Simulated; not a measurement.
# CHF2NSi: one molecule under many settings

How do the results and run time of CHF2NSi respond when the settings are drawn wide?

Method: the settings change from run to run; program: unnamed code, Gaussian basis.

**1. The molecule**

The geometry comes from an earlier relaxation with PBE0-D4 in a triple-zeta def2 set; it is a stationary point.

6 atoms, charge 0, spin multiplicity 1.

Atoms are counted from 1 here; the program's logs count them from 0.

Bond lengths: F1–C2 1.310 Å, C2–N3 1.274 Å, C2–Si4 1.750 Å, N3–Si4 1.761 Å, Si4–F5 1.581 Å, Si4–H6 1.467 Å. Angles: F1–C2–N3 127.5°, F1–C2–Si4 163.3°, N3–C2–Si4 69.1°, C2–N3–Si4 68.3°, C2–Si4–N3 42.5°, C2–Si4–F5 122.9°, C2–Si4–H6 127.1°, N3–Si4–F5 119.6°, N3–Si4–H6 122.6°, F5–Si4–H6 107.7°.

Geometry (Å):

```
atom    x (Å)    y (Å)    z (Å)
  F1   1.4657  -1.6439   0.7862
  C2   0.5468  -0.8163   0.3532
  N3  -0.6443  -1.0959  -0.0017
 Si4  -0.2945   0.6191  -0.1904
  F5  -0.1118   1.2235  -1.6393
  H6  -0.9199   1.6494   0.6457
```

**2. r2SCAN50/cc-pVDZ**

This run has a grid of angular degree 23, D3(BJ) dispersion, relativity set to none, the search for lower states set to full.

The input, in.yaml:

```yaml
crystal:
  periodic: [false, false, false]
  atoms:
    - {symbol: F, position_ang: [1.465742, -1.643887, 0.786242]}
    - {symbol: C, position_ang: [0.546811, -0.816336, 0.353218]}
    - {symbol: N, position_ang: [-0.644301, -1.095940, -0.001736]}
    - {symbol: Si, position_ang: [-0.294483, 0.619113, -0.190424]}
    - {symbol: F, position_ang: [-0.111779, 1.223550, -1.639335]}
    - {symbol: H, position_ang: [-0.919891, 1.649401, 0.645735]}
basis:
  gaussian: {orbitals: cc-pVDZ, final_grid: {core_spheres: 8, valence_spheres: 7, degree: 23}}
hamiltonian: {xc: {name: r2SCAN50}, dispersion: d3bj, pseudopotentials: {relativity: none}}
scf: {lower_state_search: full}
output: {forces: true}
```

Run with:

```bash
$ dft run in.yaml --threads 2 --pin off --events-out ev --progress --plain --max-ram 4352MiB
```

Log, shortened:

```text
Warning: the engine holds no damping parameters fitted to this dispersion correction and functional, so the run takes those fitted to r2scan50 beside the three-body term, which d3bj leaves out (hamiltonian.dispersion, under Limitations)
Functional definition: r2SCAN50
  name "r2SCAN50"
  cite "Bursch, Neugebauer, Ehlert & Grimme, J. Chem. Phys. 156, 134105 (2022) doi:10.1063/5.0086040"
  cite "Furness, Kaplan, Ning, Perdew & Sun, J. Phys. Chem. Lett. 11, 8208 (2020) doi:10.1021/acs.jpclett.0c02405"
  cite "Furness, Kaplan, Ning, Perdew & Sun, J. Phys. Chem. Lett. 11, 9248 (2020) doi:10.1021/acs.jpclett.0c03077"
  parent r2scan
[...]
752 factors; integrals over basis functions are off by at most 8.6e-4 eV
[...]
mean field -15847.72109276 eV, -582.3930081879 hartree, gradient 3.6e-5 eV, S^2 0.000000; 0 other end points of the search recorded, 0 dependent functions left out
[...]
reference -15847.72109698 eV, -582.3930083429 hartree; 23, 23 occupied and 56, 56 virtual orbitals, 752 factors
Total energy: -15847.75781834 eV, -582.3943578281 hartree
Atom 0 at     1.465742    -1.643887     0.786242 Å, force    -0.320143     0.238558    -0.133390 eV/Å
Atom 1 at     0.546811    -0.816336     0.353218 Å, force    -0.186081    -0.310352    -0.052044 eV/Å
Atom 2 at    -0.644301    -1.095940    -0.001736 Å, force     0.474719    -0.196240     0.184614 eV/Å
Atom 3 at    -0.294483     0.619113    -0.190424 Å, force    -0.198950    -0.237236     1.316813 eV/Å
Atom 4 at    -0.111779     1.223550    -1.639335 Å, force     0.183239     0.526361    -1.274767 eV/Å
Atom 5 at    -0.919891     1.649401     0.645735 Å, force     0.047216    -0.021091    -0.041226 eV/Å
Dipole moment:    -0.005033     0.463911     0.183629 e Å
```

Wall time 1.3 s (2 threads of Arm Neoverse V2, shared host).

Largest force 1.391 eV/Å, dipole 2.40 D.

**3. BHLYP/6-31++G****

Options: charge -1, multiplicity 2, D4 dispersion.

in.yaml, as its differences from that of step 2:

```diff
@@ -10,5 +10,5 @@
 basis:
-  gaussian: {orbitals: cc-pVDZ, final_grid: {core_spheres: 8, valence_spheres: 7, degree: 23}}
-hamiltonian: {xc: {name: r2SCAN50}, dispersion: d3bj, pseudopotentials: {relativity: none}}
-scf: {lower_state_search: full}
-output: {forces: true}
+  gaussian: {orbitals: "6-31++G**"}
+total_charge: -1
+magnetization: {spin_polarized: true, initial_magnetization: 1}
+hamiltonian: {xc: {name: BHLYP}, dispersion: d4}
```

Same command.

Log:

```text
Functional definition: BHLYP
  name "BHLYP"
  cite "Becke, J. Chem. Phys. 98, 1372 (1993) doi:10.1063/1.464304"
  cite "Becke, Phys. Rev. A 38, 3098 (1988) doi:10.1103/PhysRevA.38.3098"
  cite "Lee, Yang & Parr, Phys. Rev. B 37, 785 (1988) doi:10.1103/PhysRevB.37.785"
  parameter a = 0.5
  exchange = (1 - a)*b88_x + a*exact_x
  correlation = lyp_c
890 factors; integrals over basis functions are off by at most 8.8e-4 eV
mean field evaluation 1: about -15844.4702 eV, gradient 3.4e1 eV
mean field evaluation 2: about -15828.7100 eV, gradient 6.3e1 eV
mean field evaluation 4: about -15849.5146 eV, gradient 5.6e0 eV
mean field evaluation 8: about -15849.7447 eV, gradient 8.7e-1 eV
mean field evaluation 16: about -15850.0011 eV, gradient 1.8e-2 eV
mean field evaluation 32: about -15849.9107 eV, gradient 6.9e-1 eV
mean field -15850.00115130 eV, -582.4767987935 hartree, gradient 1.8e-5 eV, S^2 0.754708; 6 other end points of the search recorded, 0 dependent functions left out
reference -15850.00132272 eV, -582.4768050933 hartree; 24, 23 occupied and 81, 82 virtual orbitals, 890 factors
Total energy: -15850.17129056 eV, -582.4830512960 hartree
```

Wall time 10 s (2 threads of Arm Neoverse V2, shared host).

⟨S²⟩ 0.755.

**4. PBE0-DH/aug-cc-pVDZ**

This run has multiplicity 3, density fitting with cc-pVTZ-jkfit.

in.yaml, as its differences from that of step 3:

```diff
@@ -10,5 +10,5 @@
 basis:
-  gaussian: {orbitals: "6-31++G**"}
-total_charge: -1
-magnetization: {spin_polarized: true, initial_magnetization: 1}
-hamiltonian: {xc: {name: BHLYP}, dispersion: d4}
+  gaussian: {orbitals: aug-cc-pVDZ, fitting: {mean_field: cc-pVTZ-jkfit}}
+magnetization: {spin_polarized: true, initial_magnetization: 2}
+hamiltonian: {xc: {name: PBE0-DH}}
+output: {forces: true}
```

Same command.

Log, shortened:

```text
Functional definition: PBE0-DH
  name "PBE0-DH"
  cite "Brémond & Adamo, J. Chem. Phys. 135, 024106 (2011) doi:10.1063/1.3604569"
  cite "Perdew, Burke & Ernzerhof, Phys. Rev. Lett. 77, 3865 (1996) doi:10.1103/PhysRevLett.77.3865"
[...]
467 factors; integrals over basis functions are off by at most 2.6e-1 eV
[...]
mean field -15835.20753391 eV, -581.9331433822 hartree, gradient 6.8e-6 eV, S^2 2.018777; 3 other end points of the search recorded, 0 dependent functions left out
9 core orbitals not correlated: weight in the atoms' cores, before any rotation towards them, 1.000 or more for the frozen orbitals, at most 0.000 for the correlated occupied ones
reference -15835.20756763 eV, -581.9331446213 hartree; 15, 13 occupied and 104, 106 virtual orbitals, 467 factors
second order -25.73757564 eV of doubles, -0.00000000 eV of singles
[...]
Total energy: -15838.42476459 eV, -582.0513744287 hartree
Atom 0 at     1.465742    -1.643887     0.786242 Å, force     1.052759     0.095794     0.613928 eV/Å
Atom 1 at     0.546811    -0.816336     0.353218 Å, force     4.946184    -1.036890     1.308419 eV/Å
Atom 2 at    -0.644301    -1.095940    -0.001736 Å, force    -5.145537    -0.382811    -1.552291 eV/Å
Atom 3 at    -0.294483     0.619113    -0.190424 Å, force    -1.028616     0.625150     0.717785 eV/Å
Atom 4 at    -0.111779     1.223550    -1.639335 Å, force     0.165127     0.568584    -1.100536 eV/Å
Atom 5 at    -0.919891     1.649401     0.645735 Å, force     0.010083     0.130172     0.012695 eV/Å
Dipole moment:    -0.101769     0.473792     0.110968 e Å
```

Wall time 13 s (2 threads of Arm Neoverse V2, shared host).

Largest force 5.388 eV/Å, dipole 2.39 D, ⟨S²⟩ 2.019.

**5. rPW86-PBE/ANO-RCC-VTZP**

Options: rVV10 dispersion.

in.yaml, as its differences from that of step 4:

```diff
@@ -10,5 +10,4 @@
 basis:
-  gaussian: {orbitals: aug-cc-pVDZ, fitting: {mean_field: cc-pVTZ-jkfit}}
-magnetization: {spin_polarized: true, initial_magnetization: 2}
-hamiltonian: {xc: {name: PBE0-DH}}
+  gaussian: {orbitals: ANO-RCC-VTZP}
+hamiltonian: {xc: {name: rPW86-PBE}, dispersion: rvv10}
 output: {forces: true}
```

Launched as before.

Log, shortened:

```text
Functional definition: rPW86-PBE+rVV10
  name "rPW86-PBE+rVV10"
  cite "Murray, Lee & Langreth, J. Chem. Theory Comput. 5, 2754 (2009) doi:10.1021/ct900365q"
  cite "Perdew, Burke & Ernzerhof, Phys. Rev. Lett. 77, 3865 (1996) doi:10.1103/PhysRevLett.77.3865"
  cite "Vydrov & Van Voorhis, J. Chem. Phys. 133, 244103 (2010) doi:10.1063/1.3521275"
  cite "Sabatini, Gorni & de Gironcoli, Phys. Rev. B 87, 041108(R) (2013) doi:10.1103/PhysRevB.87.041108"
  parent "pbe"
[...]
1262 factors; their error is unknown
[...]
mean field -15898.74113025 eV, -584.2679599829 hartree, gradient 1.5e-5 eV, S^2 0.000000; 0 other end points of the search recorded, 0 dependent functions left out
[...]
reference -15898.74126883 eV, -584.2679650757 hartree; 23, 23 occupied and 145, 145 virtual orbitals, 1262 factors
Total energy: -15898.74126883 eV, -584.2679650757 hartree
Relativity: scalar
Atom 0 at     1.465742    -1.643887     0.786242 Å, force     0.841893    -0.730123     0.387273 eV/Å
Atom 1 at     0.546811    -0.816336     0.353218 Å, force     0.029282     0.495055    -0.052706 eV/Å
Atom 2 at    -0.644301    -1.095940    -0.001736 Å, force    -0.797769    -0.730148    -0.150873 eV/Å
Atom 3 at    -0.294483     0.619113    -0.190424 Å, force    -0.124699     0.506206     0.804829 eV/Å
Atom 4 at    -0.111779     1.223550    -1.639335 Å, force     0.116067     0.401857    -1.043233 eV/Å
Atom 5 at    -0.919891     1.649401     0.645735 Å, force    -0.064772     0.057153     0.054709 eV/Å
Dipole moment:    -0.004642     0.430905     0.144023 e Å
```

It took 11 s on 2 threads of Arm Neoverse V2, shared host.

Largest force 1.180 eV/Å, dipole 2.18 D.

**6. PBEsol/aug-cc-pVDZ**

Set apart from the defaults: multiplicity 3, D4 dispersion, the search for lower states set to light.

in.yaml, as its differences from that of step 5:

```diff
@@ -10,4 +10,6 @@
 basis:
-  gaussian: {orbitals: ANO-RCC-VTZP}
-hamiltonian: {xc: {name: rPW86-PBE}, dispersion: rvv10}
+  gaussian: {orbitals: aug-cc-pVDZ}
+magnetization: {spin_polarized: true, initial_magnetization: 2}
+hamiltonian: {xc: {name: PBEsol}, dispersion: d4}
+scf: {lower_state_search: light}
 output: {forces: true}
```

Same command.

Log, shortened:

```text
Functional definition: PBEsol
  name "PBEsol"
  cite "Perdew et al., Phys. Rev. Lett. 100, 136406 (2008) doi:10.1103/PhysRevLett.100.136406"
  cite "Perdew, Burke & Ernzerhof, Phys. Rev. Lett. 77, 3865 (1996) doi:10.1103/PhysRevLett.77.3865"
  parent pbesol
[...]
1209 factors; their error is unknown
[...]
mean field -15799.03666125 eV, -580.6038883292 hartree, gradient 3.3e-5 eV, S^2 2.005099; 5 other end points of the search recorded, 0 dependent functions left out
[...]
reference -15799.03673434 eV, -580.6038910151 hartree; 24, 22 occupied and 104, 106 virtual orbitals, 1209 factors
Total energy: -15799.07393454 eV, -580.6052580974 hartree
Atom 0 at     1.465742    -1.643887     0.786242 Å, force     1.302054    -0.051459     0.969194 eV/Å
Atom 1 at     0.546811    -0.816336     0.353218 Å, force     4.907869    -1.531158     0.810449 eV/Å
Atom 2 at    -0.644301    -1.095940    -0.001736 Å, force    -5.066011    -0.633382    -1.337512 eV/Å
Atom 3 at    -0.294483     0.619113    -0.190424 Å, force    -1.357318     1.064017     1.072004 eV/Å
Atom 4 at    -0.111779     1.223550    -1.639335 Å, force     0.347462     0.799963    -1.774876 eV/Å
Atom 5 at    -0.919891     1.649401     0.645735 Å, force    -0.134056     0.352020     0.260741 eV/Å
Dipole moment:    -0.023182     0.366198     0.106666 e Å
```

It took 5.5 s on 2 threads of Arm Neoverse V2, shared host.

Largest force 5.278 eV/Å, dipole 1.84 D, ⟨S²⟩ 2.005.

**7. wB97X/x2c-TZVPPall**

This run has a grid of angular degree 47.

in.yaml, as its differences from that of step 6:

```diff
@@ -10,6 +10,3 @@
 basis:
-  gaussian: {orbitals: aug-cc-pVDZ}
-magnetization: {spin_polarized: true, initial_magnetization: 2}
-hamiltonian: {xc: {name: PBEsol}, dispersion: d4}
-scf: {lower_state_search: light}
-output: {forces: true}
+  gaussian: {orbitals: x2c-TZVPPall, final_grid: {core_spheres: 20, valence_spheres: 16, degree: 47}}
+hamiltonian: {xc: {name: wB97X}}
```

Launched as before.

Log, shortened:

```text
Functional definition: wB97X
  name "wB97X"
  cite "Chai & Head-Gordon, J. Chem. Phys. 128, 084106 (2008) doi:10.1063/1.2834918"
  cite "Becke, J. Chem. Phys. 107, 8554 (1997) doi:10.1063/1.475007"
[...]
  # The coefficients of nought are those of the uniform gas.
[...]
      + exact_x_lr(omega)
[...]
      + integral(e_c_pw_opposite_spin*poly(b97_u_opposite, 1, cos1, cos2, cos3, cos4))
1008 factors; their error is unknown
196 factors; integrals over basis functions are off by at most 8.0e-6 eV
[...]
mean field -15878.99260835 eV, -583.5422151892 hartree, gradient 6.4e-5 eV, S^2 0.000000; 0 other end points of the search recorded, 0 dependent functions left out
reference -15878.99258298 eV, -583.5422142567 hartree; 23, 23 occupied and 157, 157 virtual orbitals, 1008 factors
Total energy: -15878.99258298 eV, -583.5422142567 hartree
Relativity: scalar
```

It took 4.2 s on 2 threads of Arm Neoverse V2, shared host; peak memory 0.42 GiB.

**8. PBE-QIDH/6-31G***

This run has multiplicity 3, atoms shaken by 0.08 Å.

The input, in.yaml:

```yaml
crystal:
  periodic: [false, false, false]
  atoms:
    - {symbol: F, position_ang: [1.452108, -1.646988, 0.649452]}
    - {symbol: C, position_ang: [0.469252, -0.844412, 0.171917]}
    - {symbol: N, position_ang: [-0.678577, -1.059973, -0.040967]}
    - {symbol: Si, position_ang: [-0.231993, 0.562880, -0.225123]}
    - {symbol: F, position_ang: [-0.083360, 1.267021, -1.562828]}
    - {symbol: H, position_ang: [-0.875833, 1.707469, 0.657025]}
basis:
  gaussian: {orbitals: "6-31G*"}
magnetization: {spin_polarized: true, initial_magnetization: 2}
hamiltonian: {xc: {name: PBE-QIDH}}
output: {forces: true}
```

Launched as before.

Log, shortened:

```text
Functional definition: PBE-QIDH
  name "PBE-QIDH"
  cite "Brémond, Sancho-García, Pérez-Jiménez & Adamo, J. Chem. Phys. 141, 031101 (2014) doi:10.1063/1.4890314"
  cite "Perdew, Burke & Ernzerhof, Phys. Rev. Lett. 77, 3865 (1996) doi:10.1103/PhysRevLett.77.3865"
[...]
729 factors; integrals over basis functions are off by at most 9.3e-4 eV
[...]
mean field -15824.09704738 eV, -581.5248405329 hartree, gradient 5.6e-6 eV, S^2 2.020610; 0 other end points of the search recorded, 0 dependent functions left out
9 core orbitals not correlated: weight in the atoms' cores, before any rotation towards them, 1.000 or more for the frozen orbitals, at most 0.000 for the correlated occupied ones
reference -15824.09705630 eV, -581.5248408608 hartree; 15, 13 occupied and 57, 59 virtual orbitals, 729 factors
second order -20.66804273 eV of doubles, -0.00000000 eV of singles
[...]
Total energy: -15830.98640388 eV, -581.7780197145 hartree
Atom 0 at     1.452108    -1.646988     0.649452 Å, force    -0.279421     0.875603     0.260996 eV/Å
Atom 1 at     0.469252    -0.844412     0.171917 Å, force    15.716980    -4.157944     2.883008 eV/Å
Atom 2 at    -0.678577    -1.059973    -0.040967 Å, force   -13.191770    -2.888433    -2.042434 eV/Å
Atom 3 at    -0.231993     0.562880    -0.225123 Å, force    -3.402742     6.514547     2.685940 eV/Å
Atom 4 at    -0.083360     1.267021    -1.562828 Å, force     0.497872     1.188970    -2.940105 eV/Å
Atom 5 at    -0.875833     1.707469     0.657025 Å, force     0.659082    -1.532744    -0.847406 eV/Å
Dipole moment:    -0.050232     0.374652     0.047372 e Å
```

It took 6.5 s on 2 threads of Arm Neoverse V2, shared host.

Largest force 16.511 eV/Å, dipole 1.83 D, ⟨S²⟩ 2.021.

**9. revPBE0/cc-pVTZ-DK**

This run has charge -1, multiplicity 2, atoms shaken by 0.03 Å, D3(BJ) with three-body dispersion.

The input, in.yaml:

```yaml
crystal:
  periodic: [false, false, false]
  atoms:
    - {symbol: F, position_ang: [1.443818, -1.607500, 0.828416]}
    - {symbol: C, position_ang: [0.590961, -0.812787, 0.346927]}
    - {symbol: N, position_ang: [-0.666771, -1.064903, -0.016745]}
    - {symbol: Si, position_ang: [-0.344785, 0.590082, -0.182735]}
    - {symbol: F, position_ang: [-0.131610, 1.197022, -1.628495]}
    - {symbol: H, position_ang: [-0.945157, 1.688677, 0.654163]}
basis:
  gaussian: {orbitals: cc-pVTZ-DK}
total_charge: -1
magnetization: {spin_polarized: true, initial_magnetization: 1}
hamiltonian: {xc: {name: revPBE0}, dispersion: d3bjatm}
```

Same command.

Log, shortened:

```text
Functional definition: revPBE0
  name "revPBE0"
  cite "Zhang & Yang, Phys. Rev. Lett. 80, 890 (1998) doi:10.1103/PhysRevLett.80.890"
  cite "Adamo & Barone, J. Chem. Phys. 110, 6158 (1999) doi:10.1063/1.478522"
  cite "Perdew, Burke & Ernzerhof, Phys. Rev. Lett. 77, 3865 (1996) doi:10.1103/PhysRevLett.77.3865"
[...]
989 factors; their error is unknown
[...]
mean field -15873.50033518 eV, -583.3403778730 hartree, gradient 2.4e-5 eV, S^2 0.760591; 4 other end points of the search recorded, 0 dependent functions left out
reference -15873.50036500 eV, -583.3403789686 hartree; 24, 23 occupied and 144, 145 virtual orbitals, 989 factors
Total energy: -15873.74094872 eV, -583.3492202573 hartree
Relativity: scalar
```

Wall time 6.5 s (2 threads of Arm Neoverse V2, shared host); peak memory 0.42 GiB.

⟨S²⟩ 0.761.

**10. r2SCAN50/ANO-RCC-VTZP**

This run has unrestricted orbitals, atoms shaken by 0.03 Å, density fitting with def2-universal-jkfit, D4 dispersion.

The input, in.yaml:

```yaml
crystal:
  periodic: [false, false, false]
  atoms:
    - {symbol: F, position_ang: [1.501467, -1.639834, 0.812984]}
    - {symbol: C, position_ang: [0.526639, -0.822571, 0.283426]}
    - {symbol: N, position_ang: [-0.626643, -1.065327, 0.031198]}
    - {symbol: Si, position_ang: [-0.261740, 0.605434, -0.193287]}
    - {symbol: F, position_ang: [-0.097107, 1.207462, -1.649367]}
    - {symbol: H, position_ang: [-0.931816, 1.660715, 0.616813]}
basis:
  gaussian: {orbitals: ANO-RCC-VTZP, fitting: {mean_field: def2-universal-jkfit}}
magnetization: {spin_polarized: true, initial_magnetization: 0}
hamiltonian: {xc: {name: r2SCAN50}, dispersion: d4}
output: {forces: true}
```

The command is unchanged.

Log, shortened:

```text
Functional definition: r2SCAN50
  name "r2SCAN50"
  cite "Bursch, Neugebauer, Ehlert & Grimme, J. Chem. Phys. 156, 134105 (2022) doi:10.1063/5.0086040"
  cite "Furness, Kaplan, Ning, Perdew & Sun, J. Phys. Chem. Lett. 11, 8208 (2020) doi:10.1021/acs.jpclett.0c02405"
  cite "Furness, Kaplan, Ning, Perdew & Sun, J. Phys. Chem. Lett. 11, 9248 (2020) doi:10.1021/acs.jpclett.0c03077"
  parent r2scan
[...]
452 factors; integrals over basis functions are off by at most 5.5e-1 eV
[...]
mean field -15874.11104307 eV, -583.3628209739 hartree, gradient 5.4e-5 eV, S^2 0.000000; 0 other end points of the search recorded, 0 dependent functions left out
[...]
reference -15874.11105658 eV, -583.3628214704 hartree; 23, 23 occupied and 145, 145 virtual orbitals, 452 factors
Total energy: -15874.14710255 eV, -583.3641461353 hartree
Relativity: scalar
Atom 0 at     1.501467    -1.639834     0.812984 Å, force    -1.994695     1.339366    -1.211982 eV/Å
Atom 1 at     0.526639    -0.822571     0.283426 Å, force     5.826346    -1.087818     2.508873 eV/Å
Atom 2 at    -0.626643    -1.065327     0.031198 Å, force    -3.514067    -1.568284    -0.791603 eV/Å
Atom 3 at    -0.261740     0.605434    -0.193287 Å, force    -0.625515     2.208835    -0.816441 eV/Å
Atom 4 at    -0.097107     1.207462    -1.649367 Å, force    -0.082870    -0.337567     0.595828 eV/Å
Atom 5 at    -0.931816     1.660715     0.616813 Å, force     0.390801    -0.554532    -0.284675 eV/Å
Dipole moment:    -0.104519     0.531382     0.106115 e Å
```

Run time: 11 s. Hardware: 2 threads of Arm Neoverse V2, shared host.

Largest force 6.436 eV/Å, dipole 2.65 D, ⟨S²⟩ 0.000.

**11. The runs in one table**

```
                 level  charge  multiplicity  geometry  functions  energy (eV)   time
      r2SCAN50/cc-pVDZ       0             1   relaxed         79   -15847.758  1.3 s
       BHLYP/6-31++G**      -1             2   relaxed        105   -15850.171   10 s
   PBE0-DH/aug-cc-pVDZ       0             3   relaxed        128   -15838.425   13 s
rPW86-PBE/ANO-RCC-VTZP       0             1   relaxed        168   -15898.741   11 s
    PBEsol/aug-cc-pVDZ       0             3   relaxed        128   -15799.074  5.5 s
    wB97X/x2c-TZVPPall       0             1   relaxed        180   -15878.993  4.2 s
       PBE-QIDH/6-31G*       0             3    shaken         81   -15830.986  6.5 s
    revPBE0/cc-pVTZ-DK      -1             2    shaken        168   -15873.741  6.5 s
 r2SCAN50/ANO-RCC-VTZP       0             1    shaken        168   -15874.147   11 s
```

**12. What came out**

| quantity | value |
| --- | --- |
| runs | 9 |
| quickest | r2SCAN50/cc-pVDZ, 1.3 s |
| slowest | PBE0-DH/aug-cc-pVDZ, 13 s |
| spread of total energies, same state and geometry | 51.0 eV |
| dipole, same state and geometry | 2.18 to 2.40 D |

Run time spans a factor of 10, from r2SCAN50/cc-pVDZ to PBE0-DH/aug-cc-pVDZ. The jobs differ in tasks and options as well as level. Total energies at one charge and spin differ by 51 eV between levels, so only differences within one level mean anything. Some of these runs are scalar-relativistic and others not, which shifts the totals of all-electron atoms past neon by eV; core potentials, where a basis has them, take the core out of the total altogether. 
